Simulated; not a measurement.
# SnF2 (singlet): PBE, BLYP, r2SCAN, PBE0, B3LYP, wB97M-V, B2PLYP, RPA-PBE over displaced geometries, def2-SVP

Aim: run SnF2 (singlet) with these functionals over displaced geometries, and hold them against the top wave-function level at the same points.

Program: an electronic-structure code, Gaussian basis. Level of theory: def2-SVP, all electrons in the functionals, frozen cores in the correlation of double hybrids and RPA. These are calculated values, not measurements.

To be run: PBE, BLYP, r2SCAN, PBE0, B3LYP, wB97M-V, B2PLYP, RPA-PBE, at charge 0, singlet; displaced geometry v1; displaced geometry v2 (not every functional at every point).

12 further runs of the same task are left out: 5 for a known fault of the program, 2 that didn't finish, 5 set aside as unsound or not needed.

## 1. The system

The geometry is a PBE0/def2-TZVP stationary point (not a proven minimum). No spin-orbit coupling is included. Elements past krypton take def2 core potentials.

3 atoms, charge 0, spin multiplicity 1.

Atoms are counted from 1 here; the program's logs count them from 0.

Bond lengths: Sn1–F2 1.932 Å, Sn1–F3 1.932 Å. Angles: F2–Sn1–F3 95.8°.

No dispersion term is added; wB97M-V holds VV10 nonlocal correlation. B3LYP takes the VWN-RPA correlation.

The geometry shown and the zero of energy belong to the point charge 0, singlet. The yardstick, RCCSDT(Q), and other wave-function levels (R restricted, U unrestricted, valence and pair active spaces) come from earlier runs.

## 2. PBE, charge 0, singlet

The input, in.yaml:

```yaml
crystal:
  periodic: [false, false, false]
  atoms:
    - {symbol: Sn, position_ang: [0.000000, -0.313993, 0.000000]}
    - {symbol: F, position_ang: [0.000000, 0.980982, -1.433988]}
    - {symbol: F, position_ang: [0.000000, 0.980980, 1.433989]}
basis:
  gaussian: {orbitals: def2-SVP}
hamiltonian: {xc: {name: PBE}}
output: {orbitals: {seedname: orbitals}}
```

Started as:

```sh
$ dft run in.yaml --threads 1 --pin off --events-out ev --progress --plain --max-ram 2393MiB
```

Standard output:

```text
Functional definition: PBE
  name "PBE"
  cite "Perdew, Burke & Ernzerhof, Phys. Rev. Lett. 77, 3865 (1996) doi:10.1103/PhysRevLett.77.3865"
  parent pbe
  parameter kappa = 0.804
  parameter beta = 0.06672455060314922
  exchange = pbe_x(kappa = kappa, mu = beta*pi^2/3)
  correlation = pbe_c(beta = beta)
587 factors; their error is unknown
mean field evaluation 1: about -11252.5133 eV, gradient 5.5e1 eV
mean field evaluation 2: about -11180.0767 eV, gradient 2.0e2 eV
mean field evaluation 4: about -11257.6640 eV, gradient 4.6e0 eV
mean field evaluation 8: about -11257.7186 eV, gradient 7.2e-3 eV
mean field evaluation 16: about -11257.6974 eV, gradient 2.3e-5 eV
mean field -11257.69738838 eV, -413.7127482815 hartree, gradient 2.3e-5 eV, S^2 0.000000; 0 other end points of the search recorded, 0 dependent functions left out
reference -11257.69741826 eV, -413.7127493798 hartree; 20, 20 occupied and 34, 34 virtual orbitals, 587 factors
Total energy: -11257.69741826 eV, -413.7127493798 hartree
```

It took 3.9 s on 1 thread of Intel Xeon at 2.50GHz, shared host.

## 3. PBE, displaced geometry v1

The input, in.yaml:

```yaml
crystal:
  periodic: [false, false, false]
  atoms:
    - {symbol: Sn, position_ang: [-0.005613, -0.317270, 0.007871]}
    - {symbol: F, position_ang: [-0.006446, 0.961562, -1.437271]}
    - {symbol: F, position_ang: [0.041518, 1.020872, 1.388092]}
basis:
  gaussian: {orbitals: def2-SVP}
hamiltonian: {xc: {name: PBE}}
output: {orbitals: {seedname: orbitals}}
```

The command is unchanged.

Standard output:

```text
Functional definition: PBE
  name "PBE"
  cite "Perdew, Burke & Ernzerhof, Phys. Rev. Lett. 77, 3865 (1996) doi:10.1103/PhysRevLett.77.3865"
  parent pbe
  parameter kappa = 0.804
  parameter beta = 0.06672455060314922
  exchange = pbe_x(kappa = kappa, mu = beta*pi^2/3)
  correlation = pbe_c(beta = beta)
587 factors; their error is unknown
mean field evaluation 1: about -11252.5229 eV, gradient 5.5e1 eV
mean field evaluation 2: about -11180.8167 eV, gradient 2.0e2 eV
mean field evaluation 4: about -11257.5349 eV, gradient 9.4e0 eV
mean field evaluation 8: about -11257.7038 eV, gradient 1.1e-1 eV
mean field evaluation 16: about -11257.6826 eV, gradient 2.6e-5 eV
mean field -11257.68264597 eV, -413.7122065082 hartree, gradient 2.6e-5 eV, S^2 0.000000; 0 other end points of the search recorded, 0 dependent functions left out
reference -11257.68267570 eV, -413.7122076005 hartree; 20, 20 occupied and 34, 34 virtual orbitals, 587 factors
Total energy: -11257.68267570 eV, -413.7122076005 hartree
```

Run time: 3.3 s. Hardware: 1 thread of Intel Xeon at 2.50GHz, shared host.

From charge 0, singlet: +14.7 meV.

## 4. PBE, displaced geometry v2

The input, in.yaml:

```yaml
crystal:
  periodic: [false, false, false]
  atoms:
    - {symbol: Sn, position_ang: [0.030688, -0.312093, -0.001819]}
    - {symbol: F, position_ang: [-0.134186, 0.991255, -1.424215]}
    - {symbol: F, position_ang: [-0.057566, 0.958831, 1.435582]}
basis:
  gaussian: {orbitals: def2-SVP}
hamiltonian: {xc: {name: PBE}}
output: {orbitals: {seedname: orbitals}}
```

Launched as before.

Standard output:

```text
Functional definition: PBE
  name "PBE"
  cite "Perdew, Burke & Ernzerhof, Phys. Rev. Lett. 77, 3865 (1996) doi:10.1103/PhysRevLett.77.3865"
  parent pbe
  parameter kappa = 0.804
  parameter beta = 0.06672455060314922
  exchange = pbe_x(kappa = kappa, mu = beta*pi^2/3)
  correlation = pbe_c(beta = beta)
587 factors; their error is unknown
mean field evaluation 1: about -11252.5263 eV, gradient 5.5e1 eV
mean field evaluation 2: about -11180.7387 eV, gradient 2.0e2 eV
mean field evaluation 4: about -11257.1707 eV, gradient 1.7e1 eV
mean field evaluation 8: about -11257.6882 eV, gradient 9.7e-2 eV
mean field -11257.68820444 eV, -413.7124107780 hartree, gradient 4.1e-5 eV, S^2 0.000000; 0 other end points of the search recorded, 0 dependent functions left out
reference -11257.68823426 eV, -413.7124118740 hartree; 20, 20 occupied and 34, 34 virtual orbitals, 587 factors
Total energy: -11257.68823426 eV, -413.7124118740 hartree
```

Wall time 2.1 s (1 thread of Intel Xeon at 2.50GHz, shared host).

From charge 0, singlet: +9.2 meV.

## 5. BLYP, charge 0, singlet

The input, in.yaml:

```yaml
crystal:
  periodic: [false, false, false]
  atoms:
    - {symbol: Sn, position_ang: [0.000000, -0.313993, 0.000000]}
    - {symbol: F, position_ang: [0.000000, 0.980982, -1.433988]}
    - {symbol: F, position_ang: [0.000000, 0.980980, 1.433989]}
basis:
  gaussian: {orbitals: def2-SVP}
hamiltonian: {xc: {name: BLYP}}
```

The command is unchanged.

Standard output:

```text
Functional definition: BLYP
  name "BLYP"
  cite "Becke, Phys. Rev. A 38, 3098 (1988) doi:10.1103/PhysRevA.38.3098"
  cite "Lee, Yang & Parr, Phys. Rev. B 37, 785 (1988) doi:10.1103/PhysRevB.37.785"
  parameter beta = 0.0042
  parameter a = 0.04918
  parameter b = 0.132
  parameter c = 0.2533
  parameter d = 0.349
  exchange = b88_x(beta = beta)
  correlation = lyp_c(a = a, b = b, c = c, d = d)
587 factors; their error is unknown
mean field evaluation 1: about -11255.5188 eV, gradient 5.8e1 eV
mean field evaluation 2: about -11172.9087 eV, gradient 2.1e2 eV
mean field evaluation 4: about -11261.1561 eV, gradient 5.4e0 eV
mean field evaluation 8: about -11261.2096 eV, gradient 4.8e-2 eV
mean field -11261.20964809 eV, -413.8418214453 hartree, gradient 4.0e-5 eV, S^2 0.000000; 0 other end points of the search recorded, 0 dependent functions left out
reference -11261.20988944 eV, -413.8418303147 hartree; 20, 20 occupied and 34, 34 virtual orbitals, 587 factors
Total energy: -11261.20988944 eV, -413.8418303147 hartree
```

Run time: 3.3 s. Hardware: 1 thread of Intel Xeon at 2.50GHz, shared host.

## 6. BLYP, displaced geometry v2

The input, in.yaml:

```yaml
crystal:
  periodic: [false, false, false]
  atoms:
    - {symbol: Sn, position_ang: [0.030688, -0.312093, -0.001819]}
    - {symbol: F, position_ang: [-0.134186, 0.991255, -1.424215]}
    - {symbol: F, position_ang: [-0.057566, 0.958831, 1.435582]}
basis:
  gaussian: {orbitals: def2-SVP}
hamiltonian: {xc: {name: BLYP}}
```

Same command.

Standard output:

```text
Functional definition: BLYP
  name "BLYP"
  cite "Becke, Phys. Rev. A 38, 3098 (1988) doi:10.1103/PhysRevA.38.3098"
  cite "Lee, Yang & Parr, Phys. Rev. B 37, 785 (1988) doi:10.1103/PhysRevB.37.785"
  parameter beta = 0.0042
  parameter a = 0.04918
  parameter b = 0.132
  parameter c = 0.2533
  parameter d = 0.349
  exchange = b88_x(beta = beta)
  correlation = lyp_c(a = a, b = b, c = c, d = d)
587 factors; their error is unknown
mean field evaluation 1: about -11255.5303 eV, gradient 5.8e1 eV
mean field evaluation 2: about -11173.5574 eV, gradient 2.1e2 eV
mean field evaluation 4: about -11260.5359 eV, gradient 2.0e1 eV
mean field evaluation 8: about -11261.1991 eV, gradient 1.0e-1 eV
mean field -11261.19909674 eV, -413.8414336902 hartree, gradient 6.2e-5 eV, S^2 0.000000; 0 other end points of the search recorded, 0 dependent functions left out
reference -11261.19933780 eV, -413.8414425492 hartree; 20, 20 occupied and 34, 34 virtual orbitals, 587 factors
Total energy: -11261.19933780 eV, -413.8414425492 hartree
```

Run time: 1.9 s. Hardware: 1 thread of Intel Xeon at 2.50GHz, shared host.

From charge 0, singlet: +10.6 meV.

## 7. r2SCAN, charge 0, singlet

The input, in.yaml:

```yaml
crystal:
  periodic: [false, false, false]
  atoms:
    - {symbol: Sn, position_ang: [0.000000, -0.313993, 0.000000]}
    - {symbol: F, position_ang: [0.000000, 0.980982, -1.433988]}
    - {symbol: F, position_ang: [0.000000, 0.980980, 1.433989]}
basis:
  gaussian: {orbitals: def2-SVP}
hamiltonian: {xc: {name: r2SCAN}}
```

Same command.

Standard output:

```text
Functional definition: r2SCAN
  name "r2SCAN"
  cite "Furness, Kaplan, Ning, Perdew & Sun, J. Phys. Chem. Lett. 11, 8208 (2020) doi:10.1021/acs.jpclett.0c02405"
  cite "Furness, Kaplan, Ning, Perdew & Sun, J. Phys. Chem. Lett. 11, 9248 (2020) doi:10.1021/acs.jpclett.0c03077"
  parent r2scan
  parameter k0 = 0.174
  parameter k1 = 0.065
  parameter a1 = 4.9479
  exchange = r2scan_x(k0 = k0, k1 = k1, a1 = a1)
  correlation = r2scan_c
587 factors; their error is unknown
mean field evaluation 1: about -11257.8257 eV, gradient 5.3e1 eV
mean field evaluation 2: about -11207.4019 eV, gradient 1.7e2 eV
mean field evaluation 4: about -11262.6455 eV, gradient 2.9e0 eV
mean field evaluation 8: about -11262.6473 eV, gradient 8.7e-3 eV
mean field -11262.64725731 eV, -413.8946526097 hartree, gradient 1.1e-5 eV, S^2 0.000000; 0 other end points of the search recorded, 0 dependent functions left out
reference -11262.64726628 eV, -413.8946529394 hartree; 20, 20 occupied and 34, 34 virtual orbitals, 587 factors
Total energy: -11262.64726628 eV, -413.8946529394 hartree
```

Run time: 7.6 s. Hardware: 1 thread of Intel Xeon at 2.50GHz, shared host.

## 8. r2SCAN, displaced geometry v1

The input, in.yaml:

```yaml
crystal:
  periodic: [false, false, false]
  atoms:
    - {symbol: Sn, position_ang: [-0.005613, -0.317270, 0.007871]}
    - {symbol: F, position_ang: [-0.006446, 0.961562, -1.437271]}
    - {symbol: F, position_ang: [0.041518, 1.020872, 1.388092]}
basis:
  gaussian: {orbitals: def2-SVP}
hamiltonian: {xc: {name: r2SCAN}}
```

The command is unchanged.

Standard output:

```text
Functional definition: r2SCAN
  name "r2SCAN"
  cite "Furness, Kaplan, Ning, Perdew & Sun, J. Phys. Chem. Lett. 11, 8208 (2020) doi:10.1021/acs.jpclett.0c02405"
  cite "Furness, Kaplan, Ning, Perdew & Sun, J. Phys. Chem. Lett. 11, 9248 (2020) doi:10.1021/acs.jpclett.0c03077"
  parent r2scan
  parameter k0 = 0.174
  parameter k1 = 0.065
  parameter a1 = 4.9479
  exchange = r2scan_x(k0 = k0, k1 = k1, a1 = a1)
  correlation = r2scan_c
587 factors; their error is unknown
mean field evaluation 1: about -11257.8439 eV, gradient 5.3e1 eV
mean field evaluation 2: about -11208.1761 eV, gradient 1.7e2 eV
mean field evaluation 4: about -11262.6026 eV, gradient 5.4e0 eV
mean field evaluation 8: about -11262.6402 eV, gradient 7.8e-2 eV
mean field -11262.64024199 eV, -413.8943948015 hartree, gradient 1.7e-5 eV, S^2 0.000000; 0 other end points of the search recorded, 0 dependent functions left out
reference -11262.64025095 eV, -413.8943951308 hartree; 20, 20 occupied and 34, 34 virtual orbitals, 587 factors
Total energy: -11262.64025095 eV, -413.8943951308 hartree
```

It took 5.5 s on 1 thread of Intel Xeon at 2.50GHz, shared host.

From charge 0, singlet: +7.0 meV.

## 9. r2SCAN, displaced geometry v2

The input, in.yaml:

```yaml
crystal:
  periodic: [false, false, false]
  atoms:
    - {symbol: Sn, position_ang: [0.030688, -0.312093, -0.001819]}
    - {symbol: F, position_ang: [-0.134186, 0.991255, -1.424215]}
    - {symbol: F, position_ang: [-0.057566, 0.958831, 1.435582]}
basis:
  gaussian: {orbitals: def2-SVP}
hamiltonian: {xc: {name: r2SCAN}}
```

Same command.

Standard output:

```text
Functional definition: r2SCAN
  name "r2SCAN"
  cite "Furness, Kaplan, Ning, Perdew & Sun, J. Phys. Chem. Lett. 11, 8208 (2020) doi:10.1021/acs.jpclett.0c02405"
  cite "Furness, Kaplan, Ning, Perdew & Sun, J. Phys. Chem. Lett. 11, 9248 (2020) doi:10.1021/acs.jpclett.0c03077"
  parent r2scan
  parameter k0 = 0.174
  parameter k1 = 0.065
  parameter a1 = 4.9479
  exchange = r2scan_x(k0 = k0, k1 = k1, a1 = a1)
  correlation = r2scan_c
587 factors; their error is unknown
mean field evaluation 1: about -11257.8425 eV, gradient 5.3e1 eV
mean field evaluation 2: about -11208.0635 eV, gradient 1.7e2 eV
mean field evaluation 4: about -11262.4706 eV, gradient 1.0e1 eV
mean field evaluation 8: about -11262.6417 eV, gradient 7.6e-2 eV
mean field -11262.64166755 eV, -413.8944471899 hartree, gradient 1.9e-5 eV, S^2 0.000000; 0 other end points of the search recorded, 0 dependent functions left out
reference -11262.64167652 eV, -413.8944475196 hartree; 20, 20 occupied and 34, 34 virtual orbitals, 587 factors
Total energy: -11262.64167652 eV, -413.8944475196 hartree
```

It took 3.5 s on 1 thread of Intel Xeon at 2.50GHz, shared host.

From charge 0, singlet: +5.6 meV.

## 10. PBE0, charge 0, singlet

The input, in.yaml:

```yaml
crystal:
  periodic: [false, false, false]
  atoms:
    - {symbol: Sn, position_ang: [0.000000, -0.313993, 0.000000]}
    - {symbol: F, position_ang: [0.000000, 0.980982, -1.433988]}
    - {symbol: F, position_ang: [0.000000, 0.980980, 1.433989]}
basis:
  gaussian: {orbitals: def2-SVP}
hamiltonian: {xc: {name: PBE0}}
output: {orbitals: {seedname: orbitals}}
```

The command is unchanged.

Standard output:

```text
Functional definition: PBE0
  name "PBE0"
  cite "Adamo & Barone, J. Chem. Phys. 110, 6158 (1999) doi:10.1063/1.478522"
  cite "Perdew, Burke & Ernzerhof, Phys. Rev. Lett. 77, 3865 (1996) doi:10.1103/PhysRevLett.77.3865"
  parent pbe
  parameter a = 0.25
  parameter kappa = 0.804
  parameter beta = 0.06672455060314922
  exchange = (1 - a)*pbe_x(kappa = kappa, mu = beta*pi^2/3) + a*exact_x
  correlation = pbe_c(beta = beta)
594 factors; integrals over basis functions are off by at most 1.8e-4 eV
mean field evaluation 1: about -11253.0540 eV, gradient 5.1e1 eV
mean field evaluation 2: about -11231.9409 eV, gradient 1.2e2 eV
mean field evaluation 4: about -11257.6149 eV, gradient 1.1e0 eV
mean field evaluation 8: about -11257.6647 eV, gradient 2.5e-2 eV
mean field evaluation 16: about -11257.6647 eV, gradient 7.0e-6 eV
mean field -11257.66468458 eV, -413.7115464390 hartree, gradient 6.7e-6 eV, S^2 0.000000; 0 other end points of the search recorded, 0 dependent functions left out
reference -11257.66470690 eV, -413.7115472592 hartree; 20, 20 occupied and 34, 34 virtual orbitals, 594 factors
Total energy: -11257.66470690 eV, -413.7115472592 hartree
```

Run time: 6 s. Hardware: 1 thread of Intel Xeon at 2.50GHz, shared host.

## 11. PBE0, displaced geometry v1

The input, in.yaml:

```yaml
crystal:
  periodic: [false, false, false]
  atoms:
    - {symbol: Sn, position_ang: [-0.005613, -0.317270, 0.007871]}
    - {symbol: F, position_ang: [-0.006446, 0.961562, -1.437271]}
    - {symbol: F, position_ang: [0.041518, 1.020872, 1.388092]}
basis:
  gaussian: {orbitals: def2-SVP}
hamiltonian: {xc: {name: PBE0}}
output: {orbitals: {seedname: orbitals}}
```

Launched as before.

Standard output:

```text
Functional definition: PBE0
  name "PBE0"
  cite "Adamo & Barone, J. Chem. Phys. 110, 6158 (1999) doi:10.1063/1.478522"
  cite "Perdew, Burke & Ernzerhof, Phys. Rev. Lett. 77, 3865 (1996) doi:10.1103/PhysRevLett.77.3865"
  parent pbe
  parameter a = 0.25
  parameter kappa = 0.804
  parameter beta = 0.06672455060314922
  exchange = (1 - a)*pbe_x(kappa = kappa, mu = beta*pi^2/3) + a*exact_x
  correlation = pbe_c(beta = beta)
594 factors; integrals over basis functions are off by at most 1.9e-4 eV
mean field evaluation 1: about -11253.0721 eV, gradient 5.1e1 eV
mean field evaluation 2: about -11232.4147 eV, gradient 1.2e2 eV
mean field evaluation 4: about -11257.6057 eV, gradient 1.6e0 eV
mean field evaluation 8: about -11257.6570 eV, gradient 1.2e-1 eV
mean field evaluation 16: about -11257.6570 eV, gradient 2.9e-5 eV
mean field -11257.65702671 eV, -413.7112650177 hartree, gradient 2.9e-5 eV, S^2 0.000000; 0 other end points of the search recorded, 0 dependent functions left out
reference -11257.65704896 eV, -413.7112658354 hartree; 20, 20 occupied and 34, 34 virtual orbitals, 594 factors
Total energy: -11257.65704896 eV, -413.7112658354 hartree
```

Run time: 7.5 s. Hardware: 1 thread of Intel Xeon at 2.50GHz, shared host.

From charge 0, singlet: +7.7 meV.

## 12. PBE0, displaced geometry v2

The input, in.yaml:

```yaml
crystal:
  periodic: [false, false, false]
  atoms:
    - {symbol: Sn, position_ang: [0.030688, -0.312093, -0.001819]}
    - {symbol: F, position_ang: [-0.134186, 0.991255, -1.424215]}
    - {symbol: F, position_ang: [-0.057566, 0.958831, 1.435582]}
basis:
  gaussian: {orbitals: def2-SVP}
hamiltonian: {xc: {name: PBE0}}
output: {orbitals: {seedname: orbitals}}
```

Launched as before.

Standard output:

```text
Functional definition: PBE0
  name "PBE0"
  cite "Adamo & Barone, J. Chem. Phys. 110, 6158 (1999) doi:10.1063/1.478522"
  cite "Perdew, Burke & Ernzerhof, Phys. Rev. Lett. 77, 3865 (1996) doi:10.1103/PhysRevLett.77.3865"
  parent pbe
  parameter a = 0.25
  parameter kappa = 0.804
  parameter beta = 0.06672455060314922
  exchange = (1 - a)*pbe_x(kappa = kappa, mu = beta*pi^2/3) + a*exact_x
  correlation = pbe_c(beta = beta)
594 factors; integrals over basis functions are off by at most 1.9e-4 eV
mean field evaluation 1: about -11253.0705 eV, gradient 5.1e1 eV
mean field evaluation 2: about -11232.3449 eV, gradient 1.2e2 eV
mean field evaluation 4: about -11257.5981 eV, gradient 2.9e0 eV
mean field evaluation 8: about -11257.6594 eV, gradient 1.0e-1 eV
mean field evaluation 16: about -11257.6595 eV, gradient 1.1e-5 eV
mean field -11257.65946497 eV, -413.7113546218 hartree, gradient 1.1e-5 eV, S^2 0.000000; 0 other end points of the search recorded, 0 dependent functions left out
reference -11257.65948724 eV, -413.7113554403 hartree; 20, 20 occupied and 34, 34 virtual orbitals, 594 factors
Total energy: -11257.65948724 eV, -413.7113554403 hartree
```

It took 3.2 s on 1 thread of Intel Xeon at 2.50GHz, shared host.

From charge 0, singlet: +5.2 meV.

## 13. B3LYP, charge 0, singlet

The input, in.yaml:

```yaml
crystal:
  periodic: [false, false, false]
  atoms:
    - {symbol: Sn, position_ang: [0.000000, -0.313993, 0.000000]}
    - {symbol: F, position_ang: [0.000000, 0.980982, -1.433988]}
    - {symbol: F, position_ang: [0.000000, 0.980980, 1.433989]}
basis:
  gaussian: {orbitals: def2-SVP}
hamiltonian: {xc: {name: B3LYP}}
```

Launched as before.

Standard output (excerpt; [...] marks lines left out):

```text
Functional definition: B3LYP
  name "B3LYP"
  cite "Stephens, Devlin, Chabalowski & Frisch, J. Phys. Chem. 98, 11623 (1994) doi:10.1021/j100096a001"
  cite "Becke, Phys. Rev. A 38, 3098 (1988) doi:10.1103/PhysRevA.38.3098"
  cite "Lee, Yang & Parr, Phys. Rev. B 37, 785 (1988) doi:10.1103/PhysRevB.37.785"
  cite "Vosko, Wilk & Nusair, Can. J. Phys. 58, 1200 (1980) doi:10.1139/p80-159"
[...]
594 factors; integrals over basis functions are off by at most 1.8e-4 eV
[...]
mean field -11264.71431331 eV, -413.9706155167 hartree, gradient 3.6e-5 eV, S^2 0.000000; 0 other end points of the search recorded, 0 dependent functions left out
reference -11264.71449347 eV, -413.9706221372 hartree; 20, 20 occupied and 34, 34 virtual orbitals, 594 factors
Total energy: -11264.71449347 eV, -413.9706221372 hartree
```

Run time: 5.5 s. Hardware: 1 thread of Intel Xeon at 2.50GHz, shared host.

## 14. B3LYP, displaced geometry v1

The input, in.yaml:

```yaml
crystal:
  periodic: [false, false, false]
  atoms:
    - {symbol: Sn, position_ang: [-0.005613, -0.317270, 0.007871]}
    - {symbol: F, position_ang: [-0.006446, 0.961562, -1.437271]}
    - {symbol: F, position_ang: [0.041518, 1.020872, 1.388092]}
basis:
  gaussian: {orbitals: def2-SVP}
hamiltonian: {xc: {name: B3LYP}}
```

The command is unchanged.

Standard output (excerpt; [...] marks lines left out):

```text
Functional definition: B3LYP
  name "B3LYP"
  cite "Stephens, Devlin, Chabalowski & Frisch, J. Phys. Chem. 98, 11623 (1994) doi:10.1021/j100096a001"
  cite "Becke, Phys. Rev. A 38, 3098 (1988) doi:10.1103/PhysRevA.38.3098"
  cite "Lee, Yang & Parr, Phys. Rev. B 37, 785 (1988) doi:10.1103/PhysRevB.37.785"
  cite "Vosko, Wilk & Nusair, Can. J. Phys. 58, 1200 (1980) doi:10.1139/p80-159"
[...]
594 factors; integrals over basis functions are off by at most 1.9e-4 eV
[...]
mean field -11264.70359716 eV, -413.9702217052 hartree, gradient 5.7e-5 eV, S^2 0.000000; 0 other end points of the search recorded, 0 dependent functions left out
reference -11264.70377652 eV, -413.9702282966 hartree; 20, 20 occupied and 34, 34 virtual orbitals, 594 factors
Total energy: -11264.70377652 eV, -413.9702282966 hartree
```

It took 6 s on 1 thread of Intel Xeon at 2.50GHz, shared host.

From charge 0, singlet: +10.7 meV.

[end of part 1 of 2]
